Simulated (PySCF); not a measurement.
# How the numerical set-up moves the result for RbLi

The method stays; parts of the set-up, such as the basis or the Hamiltonian, are changed.

Method: each script names its method and basis; program: PySCF 2.14.0.

4 further runs of the same task are left out: 1 for a known fault of the program, 3 that didn't finish.

## 1. Starting geometry

RbLi: 2 atoms, charge 0, spin multiplicity 1.

Bond lengths: Rb1–Li2 3.011 Å.

## 2. The run that the others are compared with

input.py

```python
from pyscf import gto, dft

mol = gto.M(
    atom='Rb 0 0 0; Li 0 0 3.011',
    basis='def2-tzvp',
    ecp={'Rb': 'def2-tzvp'},
    charge=0,
    spin=0,
    verbose=4,
)
mf = dft.UKS(mol, xc='hse06')
mf.kernel()
g = mf.nuc_grad_method()
g.grid_response = True
g.kernel()
mf.dip_moment()
print('orbital energies (hartree):', [e[max(0, n-3):n+3].round(4) for e, n in zip(mf.mo_energy, mol.nelec)])
```

The run is started by

```sh
$ OMP_NUM_THREADS=1 python input.py
```

Its log is not repeated here.

It gives: E(SCF) = -31.566509 Eh, 11 cycles, μ = 3.28 D, gradient on the second atom -0.0132 Eh/bohr.

The bond length is a typed value, not an optimised one.

## 3. Core potential off

Edit 1 changes core potential: on → off. The core potential changes with it: totals don't compare.

input.py, as its differences from that of step 2:

```diff
@@ -5,3 +5,2 @@
     basis='def2-tzvp',
-    ecp={'Rb': 'def2-tzvp'},
     charge=0,
```

The run is started by

```sh
$ OMP_NUM_THREADS=1 python input.py
```

What it wrote:

```text
PySCF version 2.14.0

[INPUT] verbose = 4
[INPUT] num. atoms = 2
[INPUT] num. electrons = 40
[INPUT] charge = 0
[INPUT] spin (= nelec alpha-beta = 2S) = 0
[INPUT] symmetry False subgroup None
[INPUT] Mole.unit = angstrom
[INPUT] Symbol           X                Y                Z      unit          X                Y                Z       unit  Magmom
[INPUT]  1 Rb     0.000000000000   0.000000000000   0.000000000000 AA    0.000000000000   0.000000000000   0.000000000000 Bohr   0.0
[INPUT]  2 Li     0.000000000000   0.000000000000   3.011000000000 AA    0.000000000000   0.000000000000   5.689965361065 Bohr   0.0

nuclear repulsion = 19.5080273703487
number of shells = 21
number of NR pGTOs = 63
number of NR cGTOs = 47
basis = def2-tzvp
ecp = {}

WARN: ECP not specified. The basis set def2-tzvp include an ECP. Recommended ECP: def2-TZVP.

******** <class 'pyscf.dft.uks.UKS'> ********
method = UKS
initial guess = minao
damping factor = 0
level_shift factor = 0
DIIS = <class 'pyscf.scf.diis.CDIIS'>
diis_start_cycle = 1
diis_space = 8
diis_damp = 0
SCF conv_tol = 1e-09
SCF conv_tol_grad = None
SCF max_cycles = 50
direct_scf = True
direct_scf_tol = 1e-13
number electrons alpha = 20  beta = 20
XC library pyscf.dft.libxc version 7.0.0
    S. Lehtola, C. Steigemann, M. J.T. Oliveira, and M. A.L. Marques.,  SoftwareX 7, 1–5 (2018)
XC functionals = hse06
    J. Heyd, G. E. Scuseria, and M. Ernzerhof.,  J. Chem. Phys. 118, 8207 (2003)
    J. Heyd, G. E. Scuseria, and M. Ernzerhof.,  J. Chem. Phys. 124, 219906 (2006)
    A. V. Krukau, O. A. Vydrov, A. F. Izmaylov, and G. E. Scuseria.,  J. Chem. Phys. 125, 224106 (2006)
radial grids:
    Treutler-Ahlrichs [JCP 102, 346 (1995); DOI:10.1063/1.469408] (M4) radial grids

becke partition: Becke, JCP 88, 2547 (1988); DOI:10.1063/1.454033
pruning grids: <function nwchem_prune>
grids dens level: 3
symmetrized grids: False
atomic radii adjust function: <function treutler_atomic_radii_adjust>
small_rho_cutoff = 0
Set gradient conv threshold to 3.16228e-05
tot grids = 35632
init E= -479.61680793588
[... the frontier-level lines of each cycle are left out ...]
cycle= 1 E= -694.419624634445  delta_E= -215  |g|= 0.77  |ddm|= 53.9
cycle= 2 E= -693.921454731521  delta_E= 0.498  |g|= 0.425  |ddm|= 16.5
cycle= 3 E= -693.805167812575  delta_E= 0.116  |g|= 0.647  |ddm|= 26.5
cycle= 4 E= -694.340066434392  delta_E= -0.535  |g|= 0.404  |ddm|= 8.54
cycle= 5 E= -694.780555124278  delta_E= -0.44  |g|= 0.193  |ddm|= 14.1
cycle= 6 E= -694.865137519108  delta_E= -0.0846  |g|= 0.0955  |ddm|= 2.67
cycle= 7 E= -694.891811161503  delta_E= -0.0267  |g|= 0.0254  |ddm|= 1.94
cycle= 8 E= -694.893521399332  delta_E= -0.00171  |g|= 0.00861  |ddm|= 0.557
cycle= 9 E= -694.893733875181  delta_E= -0.000212  |g|= 0.00131  |ddm|= 0.122
cycle= 10 E= -694.893739260884  delta_E= -5.39e-06  |g|= 3.96e-05  |ddm|= 0.0178
cycle= 11 E= -694.893739286802  delta_E= -2.59e-08  |g|= 2.91e-05  |ddm|= 0.00217
cycle= 12 E= -694.893739280067  delta_E= 6.74e-09  |g|= 2.73e-05  |ddm|= 0.000529
cycle= 13 E= -694.89373923946  delta_E= 4.06e-08  |g|= 1.96e-06  |ddm|= 0.00651
cycle= 14 E= -694.89373923945  delta_E= 1.03e-11  |g|= 1.25e-07  |ddm|= 0.000131
Extra cycle  E= -694.893739239435  delta_E= 1.48e-11  |g|= 3.19e-07  |ddm|= 9.02e-06
converged SCF energy = -694.893739239435  <S^2> = 1.0928147e-11  2S+1 = 1

******** <class 'pyscf.grad.uks.Gradients'> for <class 'pyscf.dft.uks.UKS'> ********
unit = Eh/Bohr
grid_response = True
--------------- UKS gradients ---------------
         x                y                z
0 Rb    -0.0000000090    -0.0000000036     0.0010391007
1 Li     0.0000000090     0.0000000036    -0.0010391007
----------------------------------------------
Dipole moment(X, Y, Z, Debye):  0.00003,  0.00001,  0.49268
orbital energies (hartree): [array([-0.2395, -0.2053, -0.2053, -0.1829, -0.1706, -0.1706]), array([-0.2395, -0.2053, -0.2053, -0.1829, -0.1706, -0.1706])]
```

Run time: 3.4 s. Hardware: 1 thread of AMD EPYC 9R45, shared host.

The core potential (off) was meant as a poor choice, so the numbers below may not describe RbLi as the base run means it. Outcome: E(SCF) = -694.893739 Eh, 14 cycles, μ = 0.49 D (reversed against the base), gradient on the second atom -0.0010 Eh/bohr.

No relativity is included for the heavy element.

## 4. Integration grid 2

Edit 2 changes integration grid: default → 2.

input.py, as its differences from that of step 2:

```diff
@@ -11,2 +11,3 @@
 mf = dft.UKS(mol, xc='hse06')
+mf.grids.level = 2
 mf.kernel()
```

The run is started by

```sh
$ OMP_NUM_THREADS=1 python input.py
```

What it wrote:

```text
PySCF version 2.14.0

[INPUT] verbose = 4
[INPUT] num. atoms = 2
[INPUT] num. electrons = 12
[INPUT] charge = 0
[INPUT] spin (= nelec alpha-beta = 2S) = 0
[INPUT] symmetry False subgroup None
[INPUT] Mole.unit = angstrom
[INPUT] Symbol           X                Y                Z      unit          X                Y                Z       unit  Magmom
[INPUT]  1 Rb     0.000000000000   0.000000000000   0.000000000000 AA    0.000000000000   0.000000000000   0.000000000000 Bohr   0.0
[INPUT]  2 Li     0.000000000000   0.000000000000   3.011000000000 AA    0.000000000000   0.000000000000   5.689965361065 Bohr   0.0

nuclear repulsion = 4.74519584684158
number of shells = 21
number of NR pGTOs = 63
number of NR cGTOs = 47
basis = def2-tzvp
ecp = {'Rb': 'def2-tzvp'}

******** <class 'pyscf.dft.uks.UKS'> ********
method = UKS
initial guess = minao
damping factor = 0
level_shift factor = 0
DIIS = <class 'pyscf.scf.diis.CDIIS'>
diis_start_cycle = 1
diis_space = 8
diis_damp = 0
SCF conv_tol = 1e-09
SCF conv_tol_grad = None
SCF max_cycles = 50
direct_scf = True
direct_scf_tol = 1e-13
number electrons alpha = 6  beta = 6
XC library pyscf.dft.libxc version 7.0.0
    S. Lehtola, C. Steigemann, M. J.T. Oliveira, and M. A.L. Marques.,  SoftwareX 7, 1–5 (2018)
XC functionals = hse06
    J. Heyd, G. E. Scuseria, and M. Ernzerhof.,  J. Chem. Phys. 118, 8207 (2003)
    J. Heyd, G. E. Scuseria, and M. Ernzerhof.,  J. Chem. Phys. 124, 219906 (2006)
    A. V. Krukau, O. A. Vydrov, A. F. Izmaylov, and G. E. Scuseria.,  J. Chem. Phys. 125, 224106 (2006)
radial grids:
    Treutler-Ahlrichs [JCP 102, 346 (1995); DOI:10.1063/1.469408] (M4) radial grids

becke partition: Becke, JCP 88, 2547 (1988); DOI:10.1063/1.454033
pruning grids: <function nwchem_prune>
grids dens level: 2
symmetrized grids: False
atomic radii adjust function: <function treutler_atomic_radii_adjust>
small_rho_cutoff = 0
Set gradient conv threshold to 3.16228e-05
tot grids = 24896
init E= -28.9010426818826
[... the frontier-level lines of each cycle are left out ...]
cycle= 1 E= -31.5200932970767  delta_E= -2.62  |g|= 0.223  |ddm|= 1.76
cycle= 2 E= -31.5480778913395  delta_E= -0.028  |g|= 0.14  |ddm|= 1.27
cycle= 3 E= -31.5658903864905  delta_E= -0.0178  |g|= 0.0114  |ddm|= 0.493
cycle= 4 E= -31.5660620670306  delta_E= -0.000172  |g|= 0.0126  |ddm|= 0.174
cycle= 5 E= -31.5664977757734  delta_E= -0.000436  |g|= 0.00152  |ddm|= 0.0754
cycle= 6 E= -31.5665024780786  delta_E= -4.7e-06  |g|= 0.000244  |ddm|= 0.0102
cycle= 7 E= -31.5665026661215  delta_E= -1.88e-07  |g|= 1.79e-05  |ddm|= 0.00299
cycle= 8 E= -31.5665026693602  delta_E= -3.24e-09  |g|= 9.47e-06  |ddm|= 0.000248
cycle= 9 E= -31.5665026718146  delta_E= -2.45e-09  |g|= 5.77e-06  |ddm|= 0.000256
cycle= 10 E= -31.566502673271  delta_E= -1.46e-09  |g|= 9.14e-07  |ddm|= 0.000357
cycle= 11 E= -31.5665026732862  delta_E= -1.52e-11  |g|= 2.49e-07  |ddm|= 2.19e-05
Extra cycle  E= -31.5665026732867  delta_E= -4.83e-13  |g|= 2e-07  |ddm|= 3.76e-06
converged SCF energy = -31.5665026732867  <S^2> = 1.1908696e-11  2S+1 = 1

******** <class 'pyscf.grad.uks.Gradients'> for <class 'pyscf.dft.uks.UKS'> ********
unit = Eh/Bohr
grid_response = True
--------------- UKS gradients ---------------
         x                y                z
0 Rb    -0.0000000000    -0.0000000000     0.0132122698
1 Li     0.0000000000     0.0000000000    -0.0132122698
----------------------------------------------
Dipole moment(X, Y, Z, Debye): -0.00000, -0.00000, -3.28487
orbital energies (hartree): [array([-0.6345, -0.6345, -0.1101, -0.053 , -0.0355, -0.0355]), array([-0.6345, -0.6345, -0.1101, -0.053 , -0.0355, -0.0355])]
```

Wall time 2.4 s (1 thread of AMD EPYC 9R45, shared host).

Result: E(SCF) = -31.566503 Eh (+0.0002 eV from the base), 11 cycles, μ = 3.28 D, gradient on the second atom -0.0132 Eh/bohr.

## 5. Jorge-dzp (core potential off)

Edit 3 changes basis set: def2-tzvp → jorge-dzp; core potential: on → off. The core potential changes with it: totals don't compare.

input.py, as its differences from that of step 2:

```diff
@@ -4,4 +4,3 @@
     atom='Rb 0 0 0; Li 0 0 3.011',
-    basis='def2-tzvp',
-    ecp={'Rb': 'def2-tzvp'},
+    basis='jorge-dzp',
     charge=0,
```

The run is started by

```sh
$ OMP_NUM_THREADS=1 python input.py
```

What it wrote:

```text
PySCF version 2.14.0

[INPUT] verbose = 4
[INPUT] num. atoms = 2
[INPUT] num. electrons = 40
[INPUT] charge = 0
[INPUT] spin (= nelec alpha-beta = 2S) = 0
[INPUT] symmetry False subgroup None
[INPUT] Mole.unit = angstrom
[INPUT] Symbol           X                Y                Z      unit          X                Y                Z       unit  Magmom
[INPUT]  1 Rb     0.000000000000   0.000000000000   0.000000000000 AA    0.000000000000   0.000000000000   0.000000000000 Bohr   0.0
[INPUT]  2 Li     0.000000000000   0.000000000000   3.011000000000 AA    0.000000000000   0.000000000000   5.689965361065 Bohr   0.0

nuclear repulsion = 19.5080273703487
number of shells = 23
number of NR pGTOs = 123
number of NR cGTOs = 51
basis = jorge-dzp
ecp = {}

******** <class 'pyscf.dft.uks.UKS'> ********
method = UKS
initial guess = minao
damping factor = 0
level_shift factor = 0
DIIS = <class 'pyscf.scf.diis.CDIIS'>
diis_start_cycle = 1
diis_space = 8
diis_damp = 0
SCF conv_tol = 1e-09
SCF conv_tol_grad = None
SCF max_cycles = 50
direct_scf = True
direct_scf_tol = 1e-13
number electrons alpha = 20  beta = 20
XC library pyscf.dft.libxc version 7.0.0
    S. Lehtola, C. Steigemann, M. J.T. Oliveira, and M. A.L. Marques.,  SoftwareX 7, 1–5 (2018)
XC functionals = hse06
    J. Heyd, G. E. Scuseria, and M. Ernzerhof.,  J. Chem. Phys. 118, 8207 (2003)
    J. Heyd, G. E. Scuseria, and M. Ernzerhof.,  J. Chem. Phys. 124, 219906 (2006)
    A. V. Krukau, O. A. Vydrov, A. F. Izmaylov, and G. E. Scuseria.,  J. Chem. Phys. 125, 224106 (2006)
radial grids:
    Treutler-Ahlrichs [JCP 102, 346 (1995); DOI:10.1063/1.469408] (M4) radial grids

becke partition: Becke, JCP 88, 2547 (1988); DOI:10.1063/1.454033
pruning grids: <function nwchem_prune>
grids dens level: 3
symmetrized grids: False
atomic radii adjust function: <function treutler_atomic_radii_adjust>
small_rho_cutoff = 0
Set gradient conv threshold to 3.16228e-05
tot grids = 35632
init E= -2942.29382331799
[... the frontier-level lines of each cycle are left out ...]
cycle= 1 E= -2946.97258435232  delta_E= -4.68  |g|= 0.974  |ddm|= 1.28
cycle= 2 E= -2946.97028966498  delta_E= 0.00229  |g|= 0.149  |ddm|= 0.777
cycle= 3 E= -2946.97374211621  delta_E= -0.00345  |g|= 0.0967  |ddm|= 0.868
cycle= 4 E= -2946.98721789423  delta_E= -0.0135  |g|= 0.0033  |ddm|= 0.428
cycle= 5 E= -2946.98722409339  delta_E= -6.2e-06  |g|= 0.000713  |ddm|= 0.0212
cycle= 6 E= -2946.98722539432  delta_E= -1.3e-06  |g|= 0.000352  |ddm|= 0.00865
cycle= 7 E= -2946.98722580455  delta_E= -4.1e-07  |g|= 7.87e-05  |ddm|= 0.0032
cycle= 8 E= -2946.98722582287  delta_E= -1.83e-08  |g|= 1.38e-05  |ddm|= 0.000566
cycle= 9 E= -2946.98722582614  delta_E= -3.28e-09  |g|= 8.74e-06  |ddm|= 0.000236
cycle= 10 E= -2946.98722582974  delta_E= -3.6e-09  |g|= 2.41e-06  |ddm|= 0.000531
cycle= 11 E= -2946.98722582984  delta_E= -9.5e-11  |g|= 4.91e-07  |ddm|= 8.82e-05
Extra cycle  E= -2946.98722582984  delta_E= -4.09e-12  |g|= 4.39e-07  |ddm|= 8.71e-06
converged SCF energy = -2946.98722582984  <S^2> = 2.6201263e-11  2S+1 = 1

******** <class 'pyscf.grad.uks.Gradients'> for <class 'pyscf.dft.uks.UKS'> ********
unit = Eh/Bohr
grid_response = True
--------------- UKS gradients ---------------
         x                y                z
0 Rb    -0.0000000000     0.0000000000     0.0119313551
1 Li     0.0000000000    -0.0000000000    -0.0119313551
----------------------------------------------
Dipole moment(X, Y, Z, Debye): -0.00000,  0.00000, -3.70125
orbital energies (hartree): [array([-0.6395, -0.6395, -0.1082, -0.0528, -0.0359, -0.0359]), array([-0.6395, -0.6395, -0.1082, -0.0528, -0.0359, -0.0359])]
```

Wall time 7.5 s (1 thread of AMD EPYC 9R45, shared host).

Result: E(SCF) = -2946.987226 Eh, 11 cycles, μ = 3.70 D, gradient on the second atom -0.0119 Eh/bohr.

No relativity is included for the heavy element.

(Continued in part 2 of 2.)
